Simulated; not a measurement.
# SiGeNH (triplet): one geometry, many settings at a displaced geometry (v1)

Aim: run SiGeNH (triplet) at one geometry under a spread of methods and options, and see what each costs and gives.

Program: an electronic-structure code, Gaussian basis. Level of theory: the settings change from run to run. These are calculated values, not measurements.

34 further runs of the same task are left out: 1 for a known fault of the program, 14 that didn't finish, 19 set aside as unsound or not needed. Runs told in other sessions of the task aren't counted.

### Step 1. The geometry

The geometry is a PBE0/def2-TZVP stationary point (not a proven minimum) with its atoms shifted at random (size 0.040 Å). No spin-orbit coupling is included. The filled d shell of Ge may be among the frozen orbitals whatever the setting's name suggests.

4 atoms, charge 0, spin multiplicity 3.

Atoms are counted from 1 here; the program's logs count them from 0.

Bond lengths: Ge1–N3 1.765 Å, Si2–N3 1.595 Å, Si2–H4 1.512 Å. Angles: N3–Si2–H4 121.4°, Ge1–N3–Si2 175.3°.

### Step 2. CASSCF(4,4)/6-31G

Input file in.yaml:

```yaml
crystal:
  periodic: [false, false, false]
  atoms:
    - {symbol: Ge, position_ang: [0.002331, 0.259275, 2.334391]}
    - {symbol: Si, position_ang: [0.001494, 0.359409, -1.020953]}
    - {symbol: N, position_ang: [0.049508, 0.262727, 0.569901]}
    - {symbol: H, position_ang: [-0.053333, -0.881411, -1.883338]}
basis:
  gaussian: {orbitals: 6-31G}
magnetization: {spin_polarized: false, initial_magnetization: 2}
correlation: {active_space: {window: {electrons: 4, orbitals: 4}, states: [{multiplicity: 3, weights: [0.5, 1, 0.5, 0.5]}]}}
```

Launch:

```sh
$ dft run in.yaml --threads 1 --pin off --events-out ev --progress --plain --max-ram 2393MiB
```

The program printed:

```text
Functional definition: HF
  name "HF"
  cite "Fock, Z. Phys. 61, 126 (1930) doi:10.1007/BF01340294"
  parent pbe
  exchange = exact_x
  correlation = 0
970 factors; integrals over basis functions are off by at most 6.4e-8 eV
mean field evaluation 1: about -65816.2441 eV, gradient 3.7e1 eV
mean field evaluation 2: about -65816.3453 eV, gradient 3.8e1 eV
mean field evaluation 4: about -65819.9535 eV, gradient 3.9e0 eV
mean field evaluation 8: about -65820.0596 eV, gradient 6.1e-1 eV
mean field evaluation 16: about -65820.0648 eV, gradient 3.5e-6 eV
mean field evaluation 32: about -65820.0528 eV, gradient 1.4e-1 eV
mean field evaluation 64: about -65820.0638 eV, gradient 6.6e-2 eV
mean field evaluation 96: about -65819.2117 eV, gradient 7.9e-1 eV
mean field -65820.06483018 eV, -2418.8427680667 hartree, gradient 3.5e-6 eV, S^2 2.000000; 9 other end points of the search recorded, 0 dependent functions left out
reference -65820.06483018 eV, -2418.8427680667 hartree; 28, 26 occupied and 25, 27 virtual orbitals, 970 factors
state -65819.34925212 eV, -2418.8164710580 hartree
state -65819.21227185 eV, -2418.8114371261 hartree
state -65817.53862014 eV, -2418.7499315600 hartree
state -65817.05798540 eV, -2418.7322685591 hartree
1 active orbitals were swapped for others, from the solution at -65818.24044165 eV, -2418.7757230249 hartree to that at -65818.47408027 eV, -2418.7843090858 hartree; typed "places" are swapped only where nearly empty or full, and so, without "given_window_search", are "orbital_numbers", "shells" and a window whose orbitals a file names under [Active]
Total energy: -65818.47408027 eV, -2418.7843090858 hartree
```

Wall time 7.5 s (1 thread of Arm Neoverse V1, shared host).

From the report: 36 determinants; active occupations (of the averaged states) 1.60, 1.40, 0.60, 0.40.

### Step 3. BCCD on UHF/cc-pVDZ

Input file in.yaml:

```yaml
crystal:
  periodic: [false, false, false]
  atoms:
    - {symbol: Ge, position_ang: [0.002331, 0.259275, 2.334391]}
    - {symbol: Si, position_ang: [0.001494, 0.359409, -1.020953]}
    - {symbol: N, position_ang: [0.049508, 0.262727, 0.569901]}
    - {symbol: H, position_ang: [-0.053333, -0.881411, -1.883338]}
basis:
  gaussian: {orbitals: cc-pVDZ}
magnetization: {spin_polarized: true, initial_magnetization: 2}
correlation: {method: bccd, electrons: outside_noble_gas}
```

The command is unchanged.

The program printed, cut to the lines that bear on the results:

```text
Functional definition: HF
  name "HF"
  cite "Fock, Z. Phys. 61, 126 (1930) doi:10.1007/BF01340294"
  parent pbe
[...]
692 factors; integrals over basis functions are off by at most 1.4e-3 eV
[...]
mean field -65830.67908279 eV, -2419.2328346556 hartree, gradient 2.5e-6 eV, S^2 2.288236; 11 other end points of the search recorded, 0 dependent functions left out
determinant -65830.67908279 eV, -2419.2328346556 hartree, with singles and doubles -65839.51820480 eV, -2419.5576663980 hartree
determinant -65829.87296166 eV, -2419.2032102506 hartree, with singles and doubles -65838.65310931 eV, -2419.5258747253 hartree
determinant -65828.18586141 eV, -2419.1412104598 hartree, with singles and doubles -65837.41198121 eV, -2419.4802641090 hartree
determinant -65828.04813692 eV, -2419.1361491780 hartree, with singles and doubles -65836.29286656 eV, -2419.4391374042 hartree
determinant -65827.82599480 eV, -2419.1279856059 hartree, with singles and doubles -65835.92689907 eV, -2419.4256883469 hartree
determinant -65827.51979670 eV, -2419.1167330333 hartree, with singles and doubles -65835.69138074 eV, -2419.4170332077 hartree
20 core orbitals not correlated: weight in the atoms' cores, before any rotation towards them, 0.998 or more for the frozen orbitals, at most 0.003 for the correlated occupied ones
reference -65830.67908279 eV, -2419.2328346556 hartree; 8, 6 occupied and 36, 38 virtual orbitals, 692 factors
second order -7.81531857 eV of doubles, -0.00000000 eV of singles
cycle   1  -8.76405238 eV  change    7.5e-2 eV  update   2.8e-2
[...]
cycle  12  -8.78988141 eV  change    1.3e-5 eV  update   1.7e-5
WARN: the results are in doubt because among natural orbitals full CI differs from the method by -0.106 eV
Total energy: -65839.46896420 eV, -2419.5558568396 hartree
In doubt: among natural orbitals full CI differs from the method by -0.106 eV
```

Run time: 19 s. Hardware: 1 thread of Arm Neoverse V1, shared host.

From the report: ⟨S²⟩ of the determinant 2.288 (pure triplet: 2.00); correlation -8.7899 eV; largest double amplitude 0.08. Mind the lines of doubt at the end of the log.

### Step 4. CASCI(2,3)/STO-3G

Changes to in.yaml since step 3:

```diff
@@ -8,4 +8,4 @@
 basis:
-  gaussian: {orbitals: cc-pVDZ}
-magnetization: {spin_polarized: true, initial_magnetization: 2}
-correlation: {method: bccd, electrons: outside_noble_gas}
+  gaussian: {orbitals: STO-3G, point_charges: [{charge: 0.50, position_ang: [2.650, 0.342, 0.216]}]}
+magnetization: {spin_polarized: false, initial_magnetization: 2}
+correlation: {active_space: {window: {electrons: 2, orbitals: 3}, fixed_orbitals: true}}
```

Same command.

The program printed:

```text
Functional definition: HF
  name "HF"
  cite "Fock, Z. Phys. 61, 126 (1930) doi:10.1007/BF01340294"
  parent pbe
  exchange = exact_x
  correlation = 0
353 factors; integrals over basis functions are off by at most 2.4e-5 eV
mean field evaluation 1: about -65074.2405 eV, gradient 2.5e1 eV
mean field evaluation 2: about -65074.2781 eV, gradient 2.5e1 eV
mean field evaluation 4: about -65076.7501 eV, gradient 2.0e0 eV
mean field evaluation 8: about -65076.8616 eV, gradient 1.0e-1 eV
mean field evaluation 16: about -65076.7702 eV, gradient 9.8e-1 eV
mean field evaluation 32: about -65076.5422 eV, gradient 5.5e-1 eV
mean field evaluation 64: about -65076.8259 eV, gradient 1.8e-1 eV
mean field -65076.86142074 eV, -2391.5305465312 hartree, gradient 2.2e-6 eV, S^2 2.000000; 7 other end points of the search recorded, 0 dependent functions left out
reference -65076.86142074 eV, -2391.5305465312 hartree; 28, 26 occupied and 5, 7 virtual orbitals, 353 factors
state -65076.86142074 eV, -2391.5305465312 hartree
Total energy: -65076.86142074 eV, -2391.5305465312 hartree
```

Wall time 1.1 s (1 thread of Arm Neoverse V1, shared host).

From the report: 9 determinants; active occupations 1.00, 1.00, 0.00. With so small a space the active step adds no correlation: the energy is the mean field's.

### Step 5. CCSD(T)/6-31G

Input file in.yaml:

```yaml
crystal:
  periodic: [false, false, false]
  atoms:
    - {symbol: Ge, position_ang: [0.002331, 0.259275, 2.334391]}
    - {symbol: Si, position_ang: [0.001494, 0.359409, -1.020953]}
    - {symbol: N, position_ang: [0.049508, 0.262727, 0.569901]}
    - {symbol: H, position_ang: [-0.053333, -0.881411, -1.883338]}
basis:
  gaussian: {orbitals: 6-31G}
magnetization: {spin_polarized: true, initial_magnetization: 2}
hamiltonian: {xc: {name: PBE0}, pseudopotentials: {relativity: scalar}}
correlation: {method: ccsd_t, electrons: outside_noble_gas}
scf: {omitted_lower_state_checks: [cluster_reference]}
```

Same command.

The program printed, cut to the lines that bear on the results:

```text
Functional definition: PBE0
  name "PBE0"
  cite "Adamo & Barone, J. Chem. Phys. 110, 6158 (1999) doi:10.1063/1.478522"
  cite "Perdew, Burke & Ernzerhof, Phys. Rev. Lett. 77, 3865 (1996) doi:10.1103/PhysRevLett.77.3865"
  parent pbe
[...]
563 factors; integrals over basis functions are off by at most 2.0e-4 eV
[...]
mean field -66364.29244037 eV, -2438.8427638505 hartree, gradient 2.4e-6 eV, S^2 2.036054; 2 other end points of the search recorded, 0 dependent functions left out
20 core orbitals not correlated: weight in the atoms' cores, before any rotation towards them, 0.994 or more for the frozen orbitals, at most 0.004 for the correlated occupied ones
reference -66308.18296486 eV, -2436.7807786579 hartree; 8, 6 occupied and 25, 27 virtual orbitals, 563 factors
second order -6.11457145 eV of doubles, -0.32683313 eV of singles
cycle   1  -5.81509200 eV  change    6.2e-1 eV  update   1.3e-1
[...]
cycle  14  -6.33412505 eV  change   -3.5e-6 eV  update   6.5e-6
perturbative correction -0.31260941 eV, -0.0114881838 hartree
Total energy: -66314.82969932 eV, -2437.0250416440 hartree
Relativity: scalar
Checks for a lower state left out: cluster_reference
```

It took 4.8 s on 1 thread of Arm Neoverse V1, shared host.

From the report: ⟨S²⟩ of the determinant 2.036 (pure triplet: 2.00); correlation -6.6467 eV; T1 0.017; largest double amplitude 0.09. The orbitals are Kohn-Sham ones, so correlation energy and T1 don't compare with those on Hartree-Fock orbitals.

### Step 6. MP2 on UHF/6-31G*

Input file in.yaml:

```yaml
crystal:
  periodic: [false, false, false]
  atoms:
    - {symbol: Ge, position_ang: [0.002331, 0.259275, 2.334391]}
    - {symbol: Si, position_ang: [0.001494, 0.359409, -1.020953]}
    - {symbol: N, position_ang: [0.049508, 0.262727, 0.569901]}
    - {symbol: H, position_ang: [-0.053333, -0.881411, -1.883338]}
basis:
  gaussian: {orbitals: "6-31G*"}
magnetization: {spin_polarized: true, initial_magnetization: 2}
correlation: {method: mp2, electrons: outside_noble_gas}
accuracy: high
```

Launched as before.

The program printed, cut to the lines that bear on the results:

```text
Functional definition: HF
  name "HF"
  cite "Fock, Z. Phys. 61, 126 (1930) doi:10.1007/BF01340294"
  parent pbe
[...]
1272 factors; integrals over basis functions are off by at most 4.5e-9 eV
[...]
mean field -65823.31049385 eV, -2418.9620440068 hartree, gradient 3.0e-8 eV, S^2 2.289943; 6 other end points of the search recorded, 0 dependent functions left out
20 core orbitals not correlated: weight in the atoms' cores, before any rotation towards them, 0.998 or more for the frozen orbitals, at most 0.003 for the correlated occupied ones
reference -65823.31049385 eV, -2418.9620440068 hartree; 8, 6 occupied and 43, 45 virtual orbitals, 1272 factors
second order -7.57950018 eV of doubles, -0.00000000 eV of singles
Total energy: -65830.88999404 eV, -2419.2405855010 hartree
```

It took 6 s on 1 thread of Arm Neoverse V1, shared host; peak memory 0.27 GiB.

From the report: ⟨S²⟩ of the determinant 2.290 (pure triplet: 2.00).

### Step 7. BCCD(T) on UHF/cc-pVDZ

Changes to in.yaml since step 6:

```diff
@@ -8,5 +8,4 @@
 basis:
-  gaussian: {orbitals: "6-31G*"}
+  gaussian: {orbitals: cc-pVDZ}
 magnetization: {spin_polarized: true, initial_magnetization: 2}
-correlation: {method: mp2, electrons: outside_noble_gas}
-accuracy: high
+correlation: {method: bccd_t, electrons: outside_noble_gas}
```

Launched as before.

The program printed, cut to the lines that bear on the results:

```text
Functional definition: HF
  name "HF"
  cite "Fock, Z. Phys. 61, 126 (1930) doi:10.1007/BF01340294"
  parent pbe
[...]
692 factors; integrals over basis functions are off by at most 1.4e-3 eV
[...]
mean field -65830.67908279 eV, -2419.2328346556 hartree, gradient 2.5e-6 eV, S^2 2.288236; 11 other end points of the search recorded, 0 dependent functions left out
determinant -65830.67908279 eV, -2419.2328346556 hartree, with singles and doubles -65839.51820480 eV, -2419.5576663980 hartree
determinant -65829.87296166 eV, -2419.2032102506 hartree, with singles and doubles -65838.65310931 eV, -2419.5258747253 hartree
determinant -65828.18586141 eV, -2419.1412104598 hartree, with singles and doubles -65837.41198121 eV, -2419.4802641090 hartree
determinant -65828.04813692 eV, -2419.1361491780 hartree, with singles and doubles -65836.29286656 eV, -2419.4391374042 hartree
determinant -65827.82599480 eV, -2419.1279856059 hartree, with singles and doubles -65835.92689907 eV, -2419.4256883469 hartree
determinant -65827.51979670 eV, -2419.1167330333 hartree, with singles and doubles -65835.69138074 eV, -2419.4170332077 hartree
20 core orbitals not correlated: weight in the atoms' cores, before any rotation towards them, 0.998 or more for the frozen orbitals, at most 0.003 for the correlated occupied ones
reference -65830.67908279 eV, -2419.2328346556 hartree; 8, 6 occupied and 36, 38 virtual orbitals, 692 factors
second order -7.81531857 eV of doubles, -0.00000000 eV of singles
cycle   1  -8.76405238 eV  change    7.5e-2 eV  update   2.8e-2
[...]
cycle  12  -8.78988141 eV  change    1.3e-5 eV  update   1.7e-5
perturbative correction -0.48740037 eV, -0.0179116333 hartree
Total energy: -65839.95636458 eV, -2419.5737684729 hartree
```

Run time: 19 s. Hardware: 1 thread of Arm Neoverse V1, shared host.

From the report: ⟨S²⟩ of the determinant 2.288 (pure triplet: 2.00); correlation -9.2773 eV; largest double amplitude 0.08.

### Step 8. MRCISD+Q(4,4)/STO-3G

Changes to in.yaml since step 7:

```diff
@@ -8,4 +8,5 @@
 basis:
-  gaussian: {orbitals: cc-pVDZ}
-magnetization: {spin_polarized: true, initial_magnetization: 2}
-correlation: {method: bccd_t, electrons: outside_noble_gas}
+  gaussian: {orbitals: STO-3G}
+magnetization: {spin_polarized: false, initial_magnetization: 2}
+correlation: {method: fic_mrcisd_q, electrons: outside_noble_gas, active_space: {window: {electrons: 4, orbitals: 4}}}
+scf: {lower_state_search: full}
```

The command is unchanged.

The program printed, cut to the lines that bear on the results:

```text
Functional definition: HF
  name "HF"
  cite "Fock, Z. Phys. 61, 126 (1930) doi:10.1007/BF01340294"
  parent pbe
[...]
353 factors; integrals over basis functions are off by at most 2.4e-5 eV
[...]
mean field -65076.80611165 eV, -2391.5285139597 hartree, gradient 2.9e-6 eV, S^2 2.000000; 14 other end points of the search recorded, 0 dependent functions left out
reference -65076.80611165 eV, -2391.5285139597 hartree; 28, 26 occupied and 5, 7 virtual orbitals, 353 factors
state -65078.25680099 eV, -2391.5818258097 hartree
contracted CI cycle   1: correlation 0.00000000 eV, 0.0000000000 hartree, residual 1.15e1 eV
contracted CI cycle   2: correlation -2.90568476 eV, -0.1067819454 hartree, residual 3.05e0 eV
contracted CI cycle   3: correlation -3.22641624 eV, -0.1185686098 hartree, residual 9.79e-1 eV
contracted CI cycle   4: correlation -3.26408299 eV, -0.1199528374 hartree, residual 4.02e-1 eV
contracted CI cycle   5: correlation -3.27113540 eV, -0.1202120088 hartree, residual 1.66e-1 eV
contracted CI cycle   6: correlation -3.27208757 eV, -0.1202470003 hartree, residual 5.72e-2 eV
contracted CI cycle   7: correlation -3.27220926 eV, -0.1202514725 hartree, residual 2.23e-2 eV
contracted CI cycle   8: correlation -3.27223080 eV, -0.1202522640 hartree, residual 9.32e-3 eV
contracted CI cycle   9: correlation -3.27223391 eV, -0.1202523783 hartree, residual 3.15e-3 eV
contracted CI cycle  10: correlation -3.27223427 eV, -0.1202523916 hartree, residual 1.18e-3 eV
state -65078.25680099 eV, -2391.5818258097 hartree; corrected -65081.93079557 eV, -2391.7168426202 hartree
Total energy: -65081.93079557 eV, -2391.7168426202 hartree
```

Wall time 2.8 s (1 thread of Arm Neoverse V1, shared host).

From the report: 36 determinants; active occupations 1.83, 1.00, 1.00, 0.17.

### Step 9. CCSD on ROHF/STO-3G

Changes to in.yaml since step 8:

```diff
@@ -10,3 +10,3 @@
 magnetization: {spin_polarized: false, initial_magnetization: 2}
-correlation: {method: fic_mrcisd_q, electrons: outside_noble_gas, active_space: {window: {electrons: 4, orbitals: 4}}}
-scf: {lower_state_search: full}
+correlation: {method: ccsd, electrons: outside_noble_gas}
+scf: {lower_state_search: off}
```

Launched as before.

The program printed, cut to the lines that bear on the results:

```text
Functional definition: HF
  name "HF"
  cite "Fock, Z. Phys. 61, 126 (1930) doi:10.1007/BF01340294"
  parent pbe
[...]
353 factors; integrals over basis functions are off by at most 2.4e-5 eV
[...]
mean field -65076.80611165 eV, -2391.5285139597 hartree, gradient 2.9e-6 eV, S^2 2.000000; 0 other end points of the search recorded, 0 dependent functions left out
20 core orbitals not correlated, not the lowest: weight in the atoms' cores, before any rotation towards them, 0.715 or more for the frozen orbitals, at most 0.254 for the correlated occupied ones
reference -65076.80611165 eV, -2391.5285139597 hartree; 8, 6 occupied and 5, 7 virtual orbitals, 353 factors
second order -4.25540738 eV of doubles, -0.10953848 eV of singles
cycle   1  -4.30397169 eV  change    7.1e-2 eV  update   1.6e-1
[...]
cycle  15  -5.05201693 eV  change    1.0e-5 eV  update   4.6e-6
Total energy: -65081.85812858 eV, -2391.7141721576 hartree
Checks for a lower state left out: stability, starts, cluster_reference, orbital_swaps, neighbouring_geometries, increment
```

Wall time 0.33 s (1 thread of Arm Neoverse V1, shared host).

From the report: correlation -5.0520 eV; T1 0.062; largest double amplitude 0.12.

### Step 10. CCSD/cc-pVDZ

Changes to in.yaml since step 9:

```diff
@@ -8,5 +8,7 @@
 basis:
-  gaussian: {orbitals: STO-3G}
+  gaussian: {orbitals: cc-pVDZ}
 magnetization: {spin_polarized: false, initial_magnetization: 2}
-correlation: {method: ccsd, electrons: outside_noble_gas}
+hamiltonian: {xc: {name: PBE}}
+correlation: {method: ccsd, electrons: outside_noble_gas, diis_vectors: 4}
+accuracy: high
 scf: {lower_state_search: off}
```

The command is unchanged.

The program printed, cut to the lines that bear on the results:

```text
Functional definition: PBE
  name "PBE"
  cite "Perdew, Burke & Ernzerhof, Phys. Rev. Lett. 77, 3865 (1996) doi:10.1103/PhysRevLett.77.3865"
  parent pbe
[...]
1309 factors; integrals over basis functions are off by at most 4.4e-9 eV
[...]
mean field -65884.67417508 eV, -2421.2171176980 hartree, gradient 5.7e-8 eV, S^2 2.000000; 0 other end points of the search recorded, 0 dependent functions left out
20 core orbitals not correlated: weight in the atoms' cores, before any rotation towards them, 0.997 or more for the frozen orbitals, at most 0.002 for the correlated occupied ones
reference -65829.01114470 eV, -2419.1715390613 hartree; 8, 6 occupied and 36, 38 virtual orbitals, 1309 factors
second order -9.57612433 eV of doubles, -0.64965635 eV of singles
cycle   1  -9.35780425 eV  change    8.6e-1 eV  update   1.5e-1
[...]
cycle  35  -10.05519367 eV  change   6.9e-11 eV  update   1.0e-9
Total energy: -65839.06633837 eV, -2419.5410606130 hartree
Checks for a lower state left out: stability, starts, cluster_reference, orbital_swaps, neighbouring_geometries, increment
```

Run time: 11 s. Hardware: 1 thread of Arm Neoverse V1, shared host.

From the report: correlation -10.0552 eV; T1 0.035; largest double amplitude 0.08. The orbitals are Kohn-Sham ones, so correlation energy and T1 don't compare with those on Hartree-Fock orbitals.

### Step 11. The runs in one table

Where basis and cores are those of an earlier RCCSDT(Q)/cc-pVDZ run (-65840.0422 eV), and the records show the same count of frozen orbitals and kind of state, the miss against it is given; a blank cell means that this couldn't be shown. † marks a result that the program doubts.

```csv
level,correlated,functions,energy (eV),from RCCSDT(Q) (meV),time
"CASSCF(4,4)/6-31G (mean of several states)",,53,-65818.4741,,7.5 s
BCCD on UHF/cc-pVDZ †,outside noble gas,64,-65839.4690,573.2,19 s
"CASCI(2,3)/STO-3G (beside a point charge)",,33,-65076.8614,,1.1 s
"CCSD(T)/6-31G (on PBE0 orbitals, relativity set)",outside noble gas,53,-66314.8297,,4.8 s
MP2 on UHF/6-31G*,outside noble gas,71,-65830.8900,,6 s
BCCD(T) on UHF/cc-pVDZ,outside noble gas,64,-65839.9564,85.8,19 s
"MRCISD+Q(4,4)/STO-3G",outside noble gas,33,-65081.9308,,2.8 s
CCSD on ROHF/STO-3G,outside noble gas,33,-65081.8581,,0.33 s
CCSD/cc-pVDZ (on PBE orbitals),outside noble gas,64,-65839.0663,975.8,11 s
```

### Step 12. What came out

| quantity | value |
| --- | --- |
| runs | 9 |
| quickest | CCSD on ROHF/STO-3G, 0.33 s |
| slowest | BCCD(T) on UHF/cc-pVDZ, 19 s |

In words: Total energies in different bases, with other cores or another treatment of relativity can't be set against each other. «valence» and «outside noble gas» are the program's key words; the logs give how many orbitals each freezes, and for Ga to Kr the 3d shell needn't follow the word's plain sense. BCCD(T) on UHF/cc-pVDZ took 58 times as long as CCSD on ROHF/STO-3G; the jobs differ in more than the method. Among the correlated runs with a miss given, it spans +86 to +976 meV. Cores frozen from Kohn-Sham orbitals shift the total energy.
